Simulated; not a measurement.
# CH₇BOSi: one molecule under many settings

How do the results and run time of CH₇BOSi respond when the settings are drawn wide?

The runs use an electronic-structure code, Gaussian basis; the settings change from run to run.

**1. The geometry**

The structure was relaxed beforehand with PBE0-D4 in a triple-zeta def2 set.

11 atoms, charge 0, spin multiplicity 1.

Atoms are counted from 1 here; the program's logs count them from 0.

Bond lengths: C1–Si2 1.877 Å, C1–H5 1.092 Å, C1–H6 1.092 Å, C1–H7 1.092 Å, Si2–B3 2.027 Å, Si2–H8 1.495 Å, Si2–H9 1.495 Å, B3–O4 1.354 Å, B3–H10 1.207 Å, O4–H11 0.962 Å. Angles: Si2–C1–H5 110.6°, Si2–C1–H6 110.5°, Si2–C1–H7 111.4°, H5–C1–H6 107.7°, H5–C1–H7 108.3°, H6–C1–H7 108.3°, C1–Si2–B3 113.8°, C1–Si2–H8 110.0°, C1–Si2–H9 110.0°, B3–Si2–H8 108.5°, B3–Si2–H9 108.4°, H8–Si2–H9 105.9°, Si2–B3–O4 118.7°, Si2–B3–H10 122.5°, O4–B3–H10 118.8°, B3–O4–H11 113.7°.

**2. wB97M-V/6-31G***

Options: high accuracy.

The input, in.yaml:

```yaml
crystal:
  periodic: [false, false, false]
  atoms:
    - {symbol: C, position_ang: [-0.297054, 1.512310, -0.692759]}
    - {symbol: Si, position_ang: [0.524219, -0.174420, -0.738744]}
    - {symbol: B, position_ang: [0.108853, -1.330571, 0.873285]}
    - {symbol: O, position_ang: [-0.688122, -0.829213, 1.845738]}
    - {symbol: H, position_ang: [-1.383671, 1.408724, -0.651398]}
    - {symbol: H, position_ang: [0.017933, 2.068025, 0.193317]}
    - {symbol: H, position_ang: [-0.042860, 2.102659, -1.575524]}
    - {symbol: H, position_ang: [0.108189, -0.911373, -1.971127]}
    - {symbol: H, position_ang: [2.007736, -0.017017, -0.837117]}
    - {symbol: H, position_ang: [0.546094, -2.448392, 0.999116]}
    - {symbol: H, position_ang: [-0.836018, -1.437730, 2.575814]}
basis:
  gaussian: {orbitals: "6-31G*"}
hamiltonian: {xc: {name: wB97M-V}}
accuracy: high
```

Started as:

```bash
$ dft run in.yaml --threads 2 --pin off --events-out ev --progress --plain --max-ram 4352MiB
```

The program printed (excerpt; [...] marks lines left out):

```text
Functional definition: wB97M-V
  name "wB97M-V"
  cite "Mardirossian & Head-Gordon, J. Chem. Phys. 144, 214110 (2016) doi:10.1063/1.4952647"
  cite "Becke, J. Chem. Phys. 107, 8554 (1997) doi:10.1063/1.475007"
  cite "Vydrov & Van Voorhis, J. Chem. Phys. 133, 244103 (2010) doi:10.1063/1.3521275"
  # Of w^i u^j: cxij and so on, Table III.
[...]
  gx(w, u) = 1 - cx + cx01*u + cx10*w
  gss(w, u) = css00 + css04*u^4 + css10*w + css20*w^2 + css43*w^4*u^3
  gos(w, u) = cos00 + cos10*w + (cos20 + cos21*u)*w^2 + (cos60 + cos61*u)*w^6
[...]
      + integral(e_c_pw_mod_opposite_spin*gos(b97_w_opposite, b97_u_opposite)) + vv10(b, c)
1806 factors; integrals over basis functions are off by at most 3.7e-9 eV
371 factors; integrals over basis functions are off by at most 2.4e-9 eV
[...]
mean field -11749.73479320 eV, -431.7947893937 hartree, gradient 5.4e-8 eV, S^2 0.000000; 0 other end points of the search recorded, 0 dependent functions left out
reference -11749.73479754 eV, -431.7947895534 hartree; 20, 20 occupied and 58, 58 virtual orbitals, 1806 factors
Total energy: -11749.73479754 eV, -431.7947895534 hartree
```

Wall time 41 s (2 threads of Arm Neoverse V1, shared host); peak memory 0.54 GiB.

**3. wB97/def2-TZVPD**

Options: atoms shaken by 0.08 Å, the search for lower states set to off.

The input, in.yaml:

```yaml
crystal:
  periodic: [false, false, false]
  atoms:
    - {symbol: C, position_ang: [-0.290043, 1.394677, -0.613524]}
    - {symbol: Si, position_ang: [0.600987, -0.070670, -0.718238]}
    - {symbol: B, position_ang: [0.075893, -1.290939, 0.917625]}
    - {symbol: O, position_ang: [-0.722992, -0.769797, 1.890172]}
    - {symbol: H, position_ang: [-1.398843, 1.408299, -0.633321]}
    - {symbol: H, position_ang: [-0.010376, 2.129759, 0.218863]}
    - {symbol: H, position_ang: [0.005613, 2.160523, -1.608409]}
    - {symbol: H, position_ang: [0.075950, -0.840498, -2.007583]}
    - {symbol: H, position_ang: [2.028434, 0.073194, -0.827908]}
    - {symbol: H, position_ang: [0.618289, -2.528251, 0.915072]}
    - {symbol: H, position_ang: [-0.922710, -1.366605, 2.487337]}
basis:
  gaussian: {orbitals: def2-TZVPD}
hamiltonian: {xc: {name: wB97}}
scf: {lower_state_search: off}
```

Launched as before.

The program printed (excerpt; [...] marks lines left out):

```text
Functional definition: wB97
  name "wB97"
  cite "Chai & Head-Gordon, J. Chem. Phys. 128, 084106 (2008) doi:10.1063/1.2834918"
  cite "Becke, J. Chem. Phys. 107, 8554 (1997) doi:10.1063/1.475007"
[...]
  # The coefficients of nought are those of the uniform gas.
[...]
      + integral(e_c_pw_opposite_spin*poly(b97_u_opposite, 1, cos1, cos2, cos3, cos4))
[...]
1155 factors; their error is unknown
613 factors; integrals over basis functions are off by at most 1.5e-5 eV
[...]
mean field -11752.36869486 eV, -431.8915834943 hartree, gradient 4.7e-6 eV, S^2 0.000000; 0 other end points of the search recorded, 0 dependent functions left out
reference -11752.36867830 eV, -431.8915828858 hartree; 20, 20 occupied and 200, 200 virtual orbitals, 1155 factors
Total energy: -11752.36867830 eV, -431.8915828858 hartree
Checks for a lower state left out: stability, starts, cluster_reference, orbital_swaps, neighbouring_geometries, increment
```

It took 6 s on 2 threads of Arm Neoverse V1, shared host; peak memory 0.39 GiB.

**4. r2SCAN50/6-31G**

Set apart from the defaults: charge +1, multiplicity 2.

The input, in.yaml:

```yaml
crystal:
  periodic: [false, false, false]
  atoms:
    - {symbol: C, position_ang: [-0.297054, 1.512310, -0.692759]}
    - {symbol: Si, position_ang: [0.524219, -0.174420, -0.738744]}
    - {symbol: B, position_ang: [0.108853, -1.330571, 0.873285]}
    - {symbol: O, position_ang: [-0.688122, -0.829213, 1.845738]}
    - {symbol: H, position_ang: [-1.383671, 1.408724, -0.651398]}
    - {symbol: H, position_ang: [0.017933, 2.068025, 0.193317]}
    - {symbol: H, position_ang: [-0.042860, 2.102659, -1.575524]}
    - {symbol: H, position_ang: [0.108189, -0.911373, -1.971127]}
    - {symbol: H, position_ang: [2.007736, -0.017017, -0.837117]}
    - {symbol: H, position_ang: [0.546094, -2.448392, 0.999116]}
    - {symbol: H, position_ang: [-0.836018, -1.437730, 2.575814]}
basis:
  gaussian: {orbitals: 6-31G}
total_charge: 1
magnetization: {spin_polarized: true, initial_magnetization: 1}
hamiltonian: {xc: {name: r2SCAN50}}
output: {forces: true}
```

Same command.

The program printed (excerpt; [...] marks lines left out):

```text
Functional definition: r2SCAN50
  name "r2SCAN50"
  cite "Bursch, Neugebauer, Ehlert & Grimme, J. Chem. Phys. 156, 134105 (2022) doi:10.1063/5.0086040"
  cite "Furness, Kaplan, Ning, Perdew & Sun, J. Phys. Chem. Lett. 11, 8208 (2020) doi:10.1021/acs.jpclett.0c02405"
  cite "Furness, Kaplan, Ning, Perdew & Sun, J. Phys. Chem. Lett. 11, 9248 (2020) doi:10.1021/acs.jpclett.0c03077"
  parent r2scan
[...]
692 factors; integrals over basis functions are off by at most 2.2e-4 eV
[...]
mean field -11736.36071780 eV, -431.3033011880 hartree, gradient 5.0e-5 eV, S^2 0.756077; 2 other end points of the search recorded, 0 dependent functions left out
[...]
reference -11736.36072309 eV, -431.3033013824 hartree; 20, 19 occupied and 34, 35 virtual orbitals, 692 factors
Total energy: -11736.36072309 eV, -431.3033013824 hartree
[...]
Atom 1 at     0.524219    -0.174420    -0.738744 Å, force     1.332017     1.722771    -3.611128 eV/Å
Atom 2 at     0.108853    -1.330571     0.873285 Å, force    -2.287161    -0.105329     3.998592 eV/Å
Atom 3 at    -0.688122    -0.829213     1.845738 Å, force     1.890114    -1.175735    -2.317231 eV/Å
Atom 4 at    -1.383671     1.408724    -0.651398 Å, force     0.254175     0.158466    -0.050908 eV/Å
Atom 5 at     0.017933     2.068025     0.193317 Å, force    -0.122187    -0.016442    -0.278006 eV/Å
Atom 6 at    -0.042860     2.102659    -1.575524 Å, force     0.313445    -0.458611    -0.161080 eV/Å
Atom 7 at     0.108189    -0.911373    -1.971127 Å, force    -0.178303    -0.483301     0.471647 eV/Å
Atom 8 at     2.007736    -0.017017    -0.837117 Å, force    -0.018020    -0.411734     0.569429 eV/Å
Atom 9 at     0.546094    -2.448392     0.999116 Å, force     0.485886     0.241921    -1.021091 eV/Å
Atom 10 at    -0.836018    -1.437730     2.575814 Å, force    -0.664267     0.337322     0.873916 eV/Å
Dipole moment:     0.091288    -0.630977     0.339171 e Å
```

It took 5.5 s on 2 threads of Arm Neoverse V1, shared host.

Largest force 4.608 eV/Å, ⟨S²⟩ 0.756.

**5. PBE0/ANO-RCC-VTZP**

Options: coordinates scaled by 0.92.

The input, in.yaml:

```yaml
crystal:
  periodic: [false, false, false]
  atoms:
    - {symbol: C, position_ang: [-0.273289, 1.391325, -0.637338]}
    - {symbol: Si, position_ang: [0.482281, -0.160467, -0.679644]}
    - {symbol: B, position_ang: [0.100145, -1.224125, 0.803422]}
    - {symbol: O, position_ang: [-0.633073, -0.762876, 1.698079]}
    - {symbol: H, position_ang: [-1.272977, 1.296026, -0.599287]}
    - {symbol: H, position_ang: [0.016498, 1.902583, 0.177851]}
    - {symbol: H, position_ang: [-0.039431, 1.934446, -1.449482]}
    - {symbol: H, position_ang: [0.099534, -0.838463, -1.813437]}
    - {symbol: H, position_ang: [1.847118, -0.015656, -0.770148]}
    - {symbol: H, position_ang: [0.502406, -2.252521, 0.919187]}
    - {symbol: H, position_ang: [-0.769137, -1.322712, 2.369749]}
basis:
  gaussian: {orbitals: ANO-RCC-VTZP}
hamiltonian: {xc: {name: PBE0}}
```

Launched as before.

The program printed:

```text
Functional definition: PBE0
  name "PBE0"
  cite "Adamo & Barone, J. Chem. Phys. 110, 6158 (1999) doi:10.1063/1.478522"
  cite "Perdew, Burke & Ernzerhof, Phys. Rev. Lett. 77, 3865 (1996) doi:10.1103/PhysRevLett.77.3865"
  parent pbe
  parameter a = 0.25
  parameter kappa = 0.804
  parameter beta = 0.06672455060314922
  exchange = (1 - a)*pbe_x(kappa = kappa, mu = beta*pi^2/3) + a*exact_x
  correlation = pbe_c(beta = beta)
1483 factors; their error is unknown
mean field evaluation 1: about -11754.0002 eV, gradient 7.2e1 eV
mean field evaluation 2: about -11748.4146 eV, gradient 8.7e1 eV
mean field evaluation 4: about -11763.8010 eV, gradient 4.1e0 eV
mean field evaluation 8: about -11763.8395 eV, gradient 3.6e-2 eV
mean field evaluation 16: about -11763.9143 eV, gradient 7.1e-5 eV
mean field -11763.91425391 eV, -432.3158749638 hartree, gradient 7.1e-5 eV, S^2 0.000000; 0 other end points of the search recorded, 0 dependent functions left out
reference -11763.91430038 eV, -432.3158766713 hartree; 20, 20 occupied and 202, 202 virtual orbitals, 1483 factors
Total energy: -11763.91430038 eV, -432.3158766713 hartree
Relativity: scalar
```

Wall time 7 s (2 threads of Arm Neoverse V1, shared host); peak memory 0.48 GiB.

**6. PBE0/aug-cc-pVDZ**

This run has high accuracy, the search for lower states set to full.

The input, in.yaml:

```yaml
crystal:
  periodic: [false, false, false]
  atoms:
    - {symbol: C, position_ang: [-0.297054, 1.512310, -0.692759]}
    - {symbol: Si, position_ang: [0.524219, -0.174420, -0.738744]}
    - {symbol: B, position_ang: [0.108853, -1.330571, 0.873285]}
    - {symbol: O, position_ang: [-0.688122, -0.829213, 1.845738]}
    - {symbol: H, position_ang: [-1.383671, 1.408724, -0.651398]}
    - {symbol: H, position_ang: [0.017933, 2.068025, 0.193317]}
    - {symbol: H, position_ang: [-0.042860, 2.102659, -1.575524]}
    - {symbol: H, position_ang: [0.108189, -0.911373, -1.971127]}
    - {symbol: H, position_ang: [2.007736, -0.017017, -0.837117]}
    - {symbol: H, position_ang: [0.546094, -2.448392, 0.999116]}
    - {symbol: H, position_ang: [-0.836018, -1.437730, 2.575814]}
basis:
  gaussian: {orbitals: aug-cc-pVDZ}
hamiltonian: {xc: {name: PBE0}}
accuracy: high
scf: {lower_state_search: full}
output: {forces: true}
```

Same command.

The program printed (excerpt; [...] marks lines left out):

```text
Functional definition: PBE0
  name "PBE0"
  cite "Adamo & Barone, J. Chem. Phys. 110, 6158 (1999) doi:10.1063/1.478522"
  cite "Perdew, Burke & Ernzerhof, Phys. Rev. Lett. 77, 3865 (1996) doi:10.1103/PhysRevLett.77.3865"
  parent pbe
[...]
3150 factors; integrals over basis functions are off by at most 3.9e-9 eV
[...]
mean field -11745.51795679 eV, -431.6398235139 hartree, gradient 5.1e-8 eV, S^2 0.000000; 0 other end points of the search recorded, 0 dependent functions left out
[...]
reference -11745.51796706 eV, -431.6398238913 hartree; 20, 20 occupied and 139, 139 virtual orbitals, 3150 factors
Total energy: -11745.51796706 eV, -431.6398238913 hartree
Atom 0 at    -0.297054     1.512310    -0.692759 Å, force    -0.005181     0.033608    -0.017098 eV/Å
Atom 1 at     0.524219    -0.174420    -0.738744 Å, force    -0.019408    -0.113725     0.121684 eV/Å
Atom 2 at     0.108853    -1.330571     0.873285 Å, force     0.136778    -0.051351    -0.194020 eV/Å
Atom 3 at    -0.688122    -0.829213     1.845738 Å, force    -0.203000     0.200771     0.189762 eV/Å
Atom 4 at    -1.383671     1.408724    -0.651398 Å, force    -0.218764    -0.011140     0.007035 eV/Å
Atom 5 at     0.017933     2.068025     0.193317 Å, force     0.058994     0.119537     0.173908 eV/Å
Atom 6 at    -0.042860     2.102659    -1.575524 Å, force     0.041939     0.123888    -0.166728 eV/Å
Atom 7 at     0.108189    -0.911373    -1.971127 Å, force    -0.052137    -0.104015    -0.166782 eV/Å
Atom 8 at     2.007736    -0.017017    -0.837117 Å, force     0.202315     0.015468    -0.015081 eV/Å
Atom 9 at     0.546094    -2.448392     0.999116 Å, force     0.055950    -0.151541     0.024024 eV/Å
Atom 10 at    -0.836018    -1.437730     2.575814 Å, force     0.002513    -0.061499     0.043297 eV/Å
Dipole moment:    -0.132006    -0.114515     0.311758 e Å
```

Run time: 17 s. Hardware: 2 threads of Arm Neoverse V1, shared host; peak memory 0.78 GiB.

Largest force 0.343 eV/Å, dipole 1.72 D.

(Continued in part 2 of 2.)
